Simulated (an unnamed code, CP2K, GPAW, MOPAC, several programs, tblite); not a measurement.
# ZrPbO3: cheap methods against density-functional theory, part 2 of 3

Aim: run ZrPbO3 through methods of unlike cost and see what each gets.

Several programs; a static lattice, no spin polarisation. The steps go on from the part before.

### Step 5. PBE/SZV (small basis, CP2K 2026.2)

A small atomic basis brings errors of its own in gap and pressure, and the grid adds noise to the pressure.

run.inp

```
&GLOBAL
 PROJECT run
 RUN_TYPE ENERGY_FORCE
 PRINT_LEVEL LOW
&END GLOBAL
&FORCE_EVAL
 METHOD QS
 STRESS_TENSOR ANALYTICAL
 &DFT
  BASIS_SET_FILE_NAME BASIS_MOLOPT
  POTENTIAL_FILE_NAME GTH_POTENTIALS
  &QS
   EXTRAPOLATION USE_GUESS
  &END QS
  &MGRID
   CUTOFF 500
   REL_CUTOFF 50
  &END MGRID
  &XC
   &XC_FUNCTIONAL PBE
   &END XC_FUNCTIONAL
  &END XC
  &KPOINTS
   SCHEME MONKHORST-PACK 5 5 5
   SYMMETRY F
   FULL_GRID F
  &END KPOINTS
  &SCF
   ADDED_MOS 11
   EPS_SCF 1e-6
   MAX_SCF 80
   &DIAGONALIZATION
   &END DIAGONALIZATION
   &MIXING
    METHOD BROYDEN_MIXING
    ALPHA 0.3
   &END MIXING
   &SMEAR
    METHOD FERMI_DIRAC
    ELECTRONIC_TEMPERATURE [K] 232
   &END SMEAR
   &PRINT
    &ITERATION_INFO
    &END ITERATION_INFO
   &END PRINT
  &END SCF
  &PRINT
   &BAND_STRUCTURE
    FILE_NAME bands.bs
    ADDED_MOS 6
    &KPOINT_SET
     UNITS B_VECTOR
     SPECIAL_POINT 0.00000000 0.00000000 0.00000000
     NPOINTS 0
    &END KPOINT_SET
    &KPOINT_SET
     UNITS B_VECTOR
     SPECIAL_POINT 0.00000000 0.50000000 0.00000000
     NPOINTS 0
    &END KPOINT_SET
    &KPOINT_SET
     UNITS B_VECTOR
     SPECIAL_POINT 0.50000000 0.50000000 0.00000000
     NPOINTS 0
    &END KPOINT_SET
    &KPOINT_SET
     UNITS B_VECTOR
     SPECIAL_POINT 0.50000000 0.50000000 0.50000000
     NPOINTS 0
    &END KPOINT_SET
    &KPOINT_SET
     UNITS B_VECTOR
     SPECIAL_POINT 0.00000000 0.50000000 0.50000000
     NPOINTS 0
    &END KPOINT_SET
    &KPOINT_SET
     UNITS B_VECTOR
     SPECIAL_POINT 0.00000000 0.00000000 0.50000000
     NPOINTS 0
    &END KPOINT_SET
    &KPOINT_SET
     UNITS B_VECTOR
     SPECIAL_POINT 0.25000000 0.00000000 0.00000000
     NPOINTS 0
    &END KPOINT_SET
    &KPOINT_SET
     UNITS B_VECTOR
     SPECIAL_POINT 0.00000000 0.25000000 0.00000000
     NPOINTS 0
    &END KPOINT_SET
    &KPOINT_SET
     UNITS B_VECTOR
     SPECIAL_POINT 0.00000000 0.00000000 0.25000000
     NPOINTS 0
    &END KPOINT_SET
    &KPOINT_SET
     UNITS B_VECTOR
     SPECIAL_POINT 0.25000000 0.25000000 0.00000000
     NPOINTS 0
    &END KPOINT_SET
    &KPOINT_SET
     UNITS B_VECTOR
     SPECIAL_POINT 0.25000000 0.00000000 0.25000000
     NPOINTS 0
    &END KPOINT_SET
    &KPOINT_SET
     UNITS B_VECTOR
     SPECIAL_POINT 0.00000000 0.25000000 0.25000000
     NPOINTS 0
    &END KPOINT_SET
    &KPOINT_SET
     UNITS B_VECTOR
     SPECIAL_POINT 0.25000000 0.25000000 0.25000000
     NPOINTS 0
    &END KPOINT_SET
   &END BAND_STRUCTURE
  &END PRINT
 &END DFT
 &SUBSYS
  &CELL
   A 4.15953151 0.00000000 0.00000000
   B 0.00000000 4.15953151 0.00000000
   C -0.00000000 -0.00000000 4.15953151
  &END CELL
  &COORD
   SCALED
   Zr -0.00000000 -0.00000000 -0.00000000
   Pb 0.50000000 0.50000000 0.50000000
   O 0.50000000 0.00000000 -0.00000000
   O 0.00000000 -0.00000000 0.50000000
   O 0.00000000 0.50000000 -0.00000000
  &END COORD
  &KIND Zr
   BASIS_SET SZV-MOLOPT-SR-GTH
   POTENTIAL GTH-PBE
  &END KIND
  &KIND Pb
   BASIS_SET SZV-MOLOPT-SR-GTH
   POTENTIAL GTH-PBE
  &END KIND
  &KIND O
   BASIS_SET SZV-MOLOPT-SR-GTH
   POTENTIAL GTH-PBE
  &END KIND
 &END SUBSYS
 &PRINT
  &STRESS_TENSOR
  &END STRESS_TENSOR
  &FORCES
  &END FORCES
 &END PRINT
&END FORCE_EVAL
```

Run with:

```
$ cp2k.psmp -i run.inp
```

Output (excerpt; [...] marks lines left out):

```text
[...]
 CP2K| version string:                                       CP2K version 2026.2
[...]
                             - Atoms:                                          5
[...]
                             - Spherical basis functions:                     26
[...]
 Number of electrons:                                                         34
[...]
  *** SCF run converged in    13 steps ***
[...]
  Overlap energy of the core charge distribution:               0.00000000001307
  Self energy of the core charge distribution:               -218.31700255725781
  Core Hamiltonian energy:                                     58.29421328493317
  Hartree energy:                                              79.02744155923992
  Exchange-correlation energy:                                -17.85275726459052
  Electronic entropic energy:                                  -0.00000000000000
  Fermi energy:                                                 0.29474874927830
  Total energy:                                               -98.84810497766217
  Total energy (extrapolated to T->0):                        -98.84810497766217
[...]
 ENERGY| Total FORCE_EVAL ( QS ) energy [hartree]            -98.848114944527367
[...]
```

Hardware: 2 threads of Arm Neoverse V1, shared host.

Gap 1.40 eV; pressure 6.5 GPa.

Further single points at scaled volumes (the reference cell, shape and fractional coordinates held; logs not shown):

| volume (Å³/atom) | energy (meV/atom, from the lowest) |
| --- | --- |
| 12.67 | 230.3 |
| 13.53 | 76.6 |
| 14.39 | 7.2 |
| 15.26 | 0.0 |
| 16.12 | 37.8 |

A third-order Birch-Murnaghan fit gives V₀ = 14.94 Å³ an atom and B₀ = 162 GPa, with shape and fractional coordinates held.

### Step 6. coarse PBE (low cutoff and mesh, the unnamed code)

input.yaml

```yaml
crystal:
  lattice:
    - [4.1595315067, 0.0, 0.0]
    - [0.0, 4.1595315067, 0.0]
    - [0.0, 0.0, 4.1595315067]
  atoms:
    - { symbol: Zr, position: [0.0, 0.0, 0.0] }
    - { symbol: Pb, position: [0.5, 0.5, 0.5] }
    - { symbol: O, position: [0.5, 0.0, 0.0] }
    - { symbol: O, position: [0.0, 0.0, 0.5] }
    - { symbol: O, position: [0.0, 0.5, 0.0] }
kpoints:
  mp_grid: { grid: [2, 2, 2] }
  band_path:
    path:
      - [0.0, 0.0, 0.0]
      - [0.0, 0.5, 0.0]
      - [0.5, 0.5, 0.0]
      - [0.5, 0.5, 0.5]
      - [0.0, 0.5, 0.5]
      - [0.0, 0.0, 0.5]
    npoints: 1
hamiltonian:
  xc: pbe
scf:
  occupations: { method: fermi_dirac, width: 0.02 }
  n_extra_bands: 5
output:
  forces: true
  stress: true
  eigenvalues: true
basis:
  ecutwfc: 260
```

Run with:

```
$ dft run input.yaml --threads 2 --pin off --max-ram 3686MiB --backend cpu --events-out ev --progress --plain --runs-dir out
```

Output (excerpt; [...] marks lines left out):

```text
Warning: basis.ecutwfc = 260 eV is below the records' recommended 420 eV, and the density's cutoff is lower with it unless basis.ecutrho_ratio is high enough to keep the records' density cutoff: compare with a run at a higher cutoff
Warning: RAYON_NUM_THREADS=2 ignored (pool sized by the plan → 2); use --threads N
scf.n_extra_bands = 5 over 22 filled bands (N_el = 44.0): the run solves 27 bands
[...]
Pseudopotentials: kind: paw
Pseudopotential: Zr, paw, valence charge 12, recommended cutoff 420 eV (normal), Zr.paw
[...]
E sigma→0 (E₀):  -17791.767705 eV
Fermi energy:    10.891784 eV
[...]
--- Forces (eV/Å), atoms counted from 1 ---
  atom   1  Zr    -0.00000000     0.00000000     0.00000000
  atom   2  Pb     0.00000000    -0.00000000     0.00000000
  atom   3  O     -0.00000000    -0.00000000     0.00000000
  atom   4  O     -0.00000000    -0.00000000     0.00000000
  atom   5  O     -0.00000000     0.00000000    -0.00000000
[...]
--- Stress (GPa, compression-positive) ---
        1.120073      -0.000000       0.000000
       -0.000000       1.120073       0.000000
        0.000000       0.000000       1.120073
  P = ⅓ Tr σ = 1.1201 GPa (11.201 kbar)
--- Band table (eV) ---
[... band rows left out ...]
[...]
```

Wall time 0.6 s (2 threads of Arm Neoverse V1, shared host); peak memory 0.28 GiB.

Gap 2.25 eV; pressure 1.1 GPa.

Further single points at scaled volumes (the reference cell, shape and fractional coordinates held; logs not shown):

| volume (Å³/atom) | energy (meV/atom, from the lowest) |
| --- | --- |
| 13.24 | 45.2 |
| 13.82 | 0.0 |
| 14.39 | 14.9 |
| 14.97 | 0.9 |
| 15.54 | 50.0 |
| 16.12 | 15.9 |

No fit is made from these points.

### Step 7. GLLB-SC (model potential, GPAW 26.7.0)

GLLB-SC adds a derivative discontinuity to the Kohn-Sham gap; it has no energy to relax with.

run.py

```python
import json
from ase import Atoms
from gpaw import GPAW, PW, FermiDirac

atoms = Atoms(['Zr', 'Pb', 'O', 'O', 'O'],
              cell=[[4.15953151, 0.0, 0.0], [0.0, 4.15953151, 0.0], [0.0, 0.0, 4.15953151]],
              scaled_positions=[[0.0, 0.0, 0.0], [0.5, 0.5, 0.5], [0.5, 0.0, 0.0], [0.0, 0.0, 0.5], [0.0, 0.5, 0.0]],
              pbc=True)
calc = GPAW(mode=PW(400), xc='GLLBSC', kpts={'size': (4, 4, 4), 'gamma': True},
            occupations=FermiDirac(0.02), maxiter=100, legacy_gpaw=True, txt='gpaw.txt')
atoms.calc = calc
res = {'energy': atoms.get_potential_energy(force_consistent=True)}
res['electrons'] = calc.get_number_of_electrons()
res['k'] = calc.get_ibz_k_points().tolist()
res['levels'] = [calc.get_eigenvalues(kpt=i).tolist() for i in range(len(res['k']))]
points = [[0.0, 0.0, 0.0], [0.0, 0.5, 0.0], [0.5, 0.5, 0.0], [0.5, 0.5, 0.5], [0.0, 0.5, 0.5], [0.0, 0.0, 0.5]]
bands = calc.fixed_density(kpts=points, symmetry='off', nbands=round(res['electrons']) // 2 + 6, convergence={'bands': -2}, txt='bands.txt')
res['points'] = [bands.get_eigenvalues(kpt=i).tolist() for i in range(len(points))]
homo, lumo = bands.get_homo_lumo()
potential = calc.hamiltonian.xc.response.calculate_discontinuity_potential(homo, lumo)
res['discontinuity'] = bands.hamiltonian.xc.response.calculate_discontinuity(potential)
json.dump(res, open('results.json', 'w'))
print('free energy (eV):', round(res['energy'], 5))
```

Run with:

```
$ python run.py
```

Output:

```text
___ ___ ___ _ _ _
 |   |   |_  | | | |
 | | | | | . | | | |
 |__ |  _|___|_____|  26.7.0
 |___|_|

OpenMP: False

Versions:

Paths:

Git-hashes:

OMP_NUM_THREADS: 1

Input parameters:
  kpts: {gamma: True,
         size: (4, 4, 4)}
  maxiter: 100
  mode: {ecut: 400.0,
         name: pw}
  occupations: {fixmagmom: False,
                name: fermi-dirac,
                width: 0.02}
  xc: GLLBSC

System changes: positions, numbers, cell, pbc, initial_charges, initial_magmoms

Initialize ...

species:
  Zr:
    name:    Zirconium
    id:
    Z:       40.0
    valence: 12
    core:    28
    charge:  0.0  # [|e|]
    compensation charges:
      type: gauss
      rc: 0.40  # [Å]
      lmax: 2
    cutoffs:
      filter: 2.39  # [Å]
      core: 1.59  # [Å]
    projectors
    | kind |    occ | energy [eV] | rcut [Å] |
    |------|--------|-------------|----------|
    |   4s |  2.000 |     -54.225 |    1.323 |
    |   5s |  2.000 |      -5.327 |    1.323 |
    |   4p |  6.000 |     -32.363 |    1.334 |
    |   5p |  0.000 |      -2.090 |    1.334 |
    |   4d |  2.000 |      -4.018 |    1.244 |
    |    d |        |      23.193 |    1.244 |

    Using partial waves for Zr as LCAO basis

  Pb:
    name:    Lead
    id:
    Z:       82.0
    valence: 14
    core:    68
    charge:  0.0  # [|e|]
    compensation charges:
      type: gauss
      rc: 0.38  # [Å]
      lmax: 2
    cutoffs:
      filter: 2.36  # [Å]
      core: 2.43  # [Å]
    projectors
    | kind |    occ | energy [eV] | rcut [Å] |
    |------|--------|-------------|----------|
    |   6s |  2.000 |     -13.011 |    1.259 |
    |   6p |  2.000 |      -4.841 |    1.275 |
    |   5d | 10.000 |     -22.546 |    1.217 |
    |    s |        |      14.200 |    1.259 |
    |    p |        |      22.370 |    1.275 |
    |    d |        |       4.665 |    1.217 |

    Using partial waves for Pb as LCAO basis

  O:
    name:    Oxygen
    id:
    Z:       8.0
    valence: 6
    core:    2
    charge:  0.0  # [|e|]
    compensation charges:
      type: gauss
      rc: 0.21  # [Å]
      lmax: 2
    cutoffs:
      filter: 1.17  # [Å]
      core: 0.83  # [Å]
    projectors
    | kind |    occ | energy [eV] | rcut [Å] |
    |------|--------|-------------|----------|
    |   2s |  2.000 |     -28.986 |    0.688 |
    |   2p |  4.000 |     -13.358 |    0.598 |
    |    s |        |      -1.774 |    0.688 |
    |    p |        |      13.853 |    0.598 |
    |    d |        |       0.000 |    0.619 |

    Using partial waves for O as LCAO basis

Reference energy: -671065.357689  # eV

Spin-paired calculation

Convergence criteria:
 Maximum [total energy] change in last 3 cyles: 0.0005 eV / valence electron
 Maximum integral of absolute [dens]ity change: 0.0001 electrons / valence electron
 Maximum integral of absolute [eigenst]ate change: 4e-08 eV^2 / valence electron
 Maximum number of scf [iter]ations: 100
 (Square brackets indicate name in SCF output, whereas a 'c' in
 the SCF output indicates the quantity has converged.)

Symmetries present (total): 48

  ( 1  0  0)  ( 1  0  0)  ( 1  0  0)  ( 1  0  0)  ( 1  0  0)  ( 1  0  0)
  ( 0  1  0)  ( 0  1  0)  ( 0  0  1)  ( 0  0  1)  ( 0  0 -1)  ( 0  0 -1)
  ( 0  0  1)  ( 0  0 -1)  ( 0  1  0)  ( 0 -1  0)  ( 0  1  0)  ( 0 -1  0)

  ( 1  0  0)  ( 1  0  0)  ( 0  1  0)  ( 0  1  0)  ( 0  1  0)  ( 0  1  0)
  ( 0 -1  0)  ( 0 -1  0)  ( 1  0  0)  ( 1  0  0)  ( 0  0  1)  ( 0  0  1)
  ( 0  0  1)  ( 0  0 -1)  ( 0  0  1)  ( 0  0 -1)  ( 1  0  0)  (-1  0  0)

  ( 0  1  0)  ( 0  1  0)  ( 0  1  0)  ( 0  1  0)  ( 0  0  1)  ( 0  0  1)
  ( 0  0 -1)  ( 0  0 -1)  (-1  0  0)  (-1  0  0)  ( 1  0  0)  ( 1  0  0)
  ( 1  0  0)  (-1  0  0)  ( 0  0  1)  ( 0  0 -1)  ( 0  1  0)  ( 0 -1  0)

  ( 0  0  1)  ( 0  0  1)  ( 0  0  1)  ( 0  0  1)  ( 0  0  1)  ( 0  0  1)
  ( 0  1  0)  ( 0  1  0)  ( 0 -1  0)  ( 0 -1  0)  (-1  0  0)  (-1  0  0)
  ( 1  0  0)  (-1  0  0)  ( 1  0  0)  (-1  0  0)  ( 0  1  0)  ( 0 -1  0)

  ( 0  0 -1)  ( 0  0 -1)  ( 0  0 -1)  ( 0  0 -1)  ( 0  0 -1)  ( 0  0 -1)
  ( 1  0  0)  ( 1  0  0)  ( 0  1  0)  ( 0  1  0)  ( 0 -1  0)  ( 0 -1  0)
  ( 0  1  0)  ( 0 -1  0)  ( 1  0  0)  (-1  0  0)  ( 1  0  0)  (-1  0  0)

  ( 0  0 -1)  ( 0  0 -1)  ( 0 -1  0)  ( 0 -1  0)  ( 0 -1  0)  ( 0 -1  0)
  (-1  0  0)  (-1  0  0)  ( 1  0  0)  ( 1  0  0)  ( 0  0  1)  ( 0  0  1)
  ( 0  1  0)  ( 0 -1  0)  ( 0  0  1)  ( 0  0 -1)  ( 1  0  0)  (-1  0  0)

  ( 0 -1  0)  ( 0 -1  0)  ( 0 -1  0)  ( 0 -1  0)  (-1  0  0)  (-1  0  0)
  ( 0  0 -1)  ( 0  0 -1)  (-1  0  0)  (-1  0  0)  ( 0  1  0)  ( 0  1  0)
  ( 1  0  0)  (-1  0  0)  ( 0  0  1)  ( 0  0 -1)  ( 0  0  1)  ( 0  0 -1)

  (-1  0  0)  (-1  0  0)  (-1  0  0)  (-1  0  0)  (-1  0  0)  (-1  0  0)
  ( 0  0  1)  ( 0  0  1)  ( 0  0 -1)  ( 0  0 -1)  ( 0 -1  0)  ( 0 -1  0)
  ( 0  1  0)  ( 0 -1  0)  ( 0  1  0)  ( 0 -1  0)  ( 0  0  1)  ( 0  0 -1)

64 k-points: 4 x 4 x 4 Monkhorst-Pack grid + [1/8,1/8,1/8]
10 k-points in the irreducible part of the Brillouin zone
       k-points in crystal coordinates                weights
   0:     0.00000000    0.00000000    0.00000000          1/64
   1:     0.25000000    0.00000000    0.00000000          6/64
   2:     0.25000000    0.25000000    0.00000000         12/64
   3:     0.25000000    0.25000000    0.25000000          8/64
   4:     0.50000000    0.00000000    0.00000000          3/64
   5:     0.50000000    0.25000000    0.00000000         12/64
   6:     0.50000000    0.25000000    0.25000000         12/64
   7:     0.50000000    0.50000000    0.00000000          3/64
   8:     0.50000000    0.50000000    0.25000000          6/64
   9:     0.50000000    0.50000000    0.50000000          1/64

Wave functions: Plane wave expansion
  Cutoff energy: 400.000 eV
  Number of coefficients (min, max): 1278, 1357
  Pulay-stress correction: 0.000000 eV/Ang^3 (de/decut=0.000000)
  Using FFTW library
  ScaLapack parameters: grid=1x1, blocksize=None
  Wavefunction extrapolation:
    Improved wavefunction reuse through dual PAW basis

Occupation numbers: Fermi-Dirac:
  width: 0.0200  # eV

Eigensolver
   Davidson(niter=2)

Densities:
  Coarse grid: 20*20*20 grid
  Fine grid: 40*40*40 grid
  Total Charge: 0.000000

Density mixing:
  Method: separate
  Backend: msr1
  Linear mixing parameter: 0.05
  old densities: 10
  Width of damping distribution: 1.1
  Damping of long wavelength oscillations: 20

Hamiltonian:
  XC and Coulomb potentials evaluated on a 40*40*40 grid
  Using the GLLBSC Exchange-Correlation functional
  External potential:
    NoExternalPotential

XC parameters: GLLBSC functional being used consists of
  -----------------------------------------------------------------------
  | Weight | Module     | Description                                   |
  -----------------------------------------------------------------------
  |  1.000 | SCREENING  | GGA_X_PBE_SOL with 2 nearest neighbor stencil |
  |  1.000 | RESPONSE   | eps=0.0500 eV                                 |
  |  1.000 | XC         | GGA_C_PBE_SOL with 2 nearest neighbor stencil |
  -----------------------------------------------------------------------

Total number of cores used: 1

Number of atoms: 5
Number of atomic orbitals: 34
Number of bands in calculation: 31
Number of valence electrons: 44
Bands to converge: occupied

... initialized

Initializing position-dependent things.

Density initialized from atomic densities
Creating initial wave functions:
  31 bands from LCAO basis set

    .---------.
   /|         |
  / |         |
 *  |         |
 |  |   Pb    |
 O  .---------.
 | O         /
 |/         /
 Zr---O----*

Atomic positions and initial magnetic moments

Positions:
   0 Zr     0.000000    0.000000    0.000000    ( 0.0000,  0.0000,  0.0000)
   1 Pb     2.079766    2.079766    2.079766    ( 0.0000,  0.0000,  0.0000)
   2 O      2.079766    0.000000    0.000000    ( 0.0000,  0.0000,  0.0000)
   3 O      0.000000    0.000000    2.079766    ( 0.0000,  0.0000,  0.0000)
   4 O      0.000000    2.079766    0.000000    ( 0.0000,  0.0000,  0.0000)

Unit cell:
           periodic     x           y           z      points  spacing
  1. axis:    yes    4.159532    0.000000    0.000000    20     0.2080
  2. axis:    yes    0.000000    4.159532    0.000000    20     0.2080
  3. axis:    yes    0.000000    0.000000    4.159532    20     0.2080

  Lengths:   4.159532   4.159532   4.159532
  Angles:   90.000000  90.000000  90.000000

Effective grid spacing dv^(1/3) = 0.2080

iter:   1   -50.733440
iter:   2   -44.785786   -0.94  -0.87
iter:   3   -36.136441   -0.21  -0.93
iter:   4   -35.279087   -0.98  -1.32
iter:   5   -36.299670   -1.12  -1.44
iter:   6   -34.027055   -1.40  -1.31
iter:   7   -33.847628   -1.68  -2.12
iter:   8   -33.889316   -2.81  -2.61
iter:   9   -33.942886   -3.61  -2.89
iter:  10   -33.915545   -4.47  -3.29
iter:  11   -33.928666   -5.46  -3.37
iter:  12   -33.934003c  -5.47  -3.80
iter:  13   -33.933216c  -6.57  -4.21c
iter:  14   -33.933032c  -6.64  -4.43c
iter:  15   -33.933704c  -7.75c -4.70c

Converged after 15 iterations.

Dipole moment: (-0.000000, -0.000000, -0.000000) |e|*Ang

Energy contributions relative to reference atoms: (reference = -671065.357689)

Kinetic:        +43.077563
Potential:      -37.894969
External:        +0.000000
XC:             -38.495987
Entropy (-ST):   -0.000000
Local:           -0.620311
SIC:             +0.000000
--------------------------
Free energy:    -33.933704
Extrapolated:   -33.933704

GLLBSC response reference energy: 4.17810 eV (from HOMO)

Showing only first 2 kpts
 Kpt  Band  Eigenvalues  Occupancy
  0    20      3.55095    2.00000
  0    21      3.55095    2.00000
  0    22      9.09504    0.00000
  0    23      9.09504    0.00000

  1    20      3.53905    2.00000
  1    21      3.53905    2.00000
  1    22      9.12252    0.00000
  1    23      9.13787    0.00000

Fermi level: 4.80666

Gap: 3.210 eV
Transition (v -> c):
  (s=0, k=4, n=21, [0.50, 0.00, 0.00]) -> (s=0, k=4, n=22, [0.50, 0.00, 0.00])
No difference between direct/indirect transitions

free energy (eV): -33.9337
```

Hardware: 1 thread of Arm Neoverse V1, shared host.

Kohn-Sham gap 3.21 eV; with the derivative discontinuity of 1.26 eV the gap is 4.47 eV.

(Continued in part 3 of 3.)
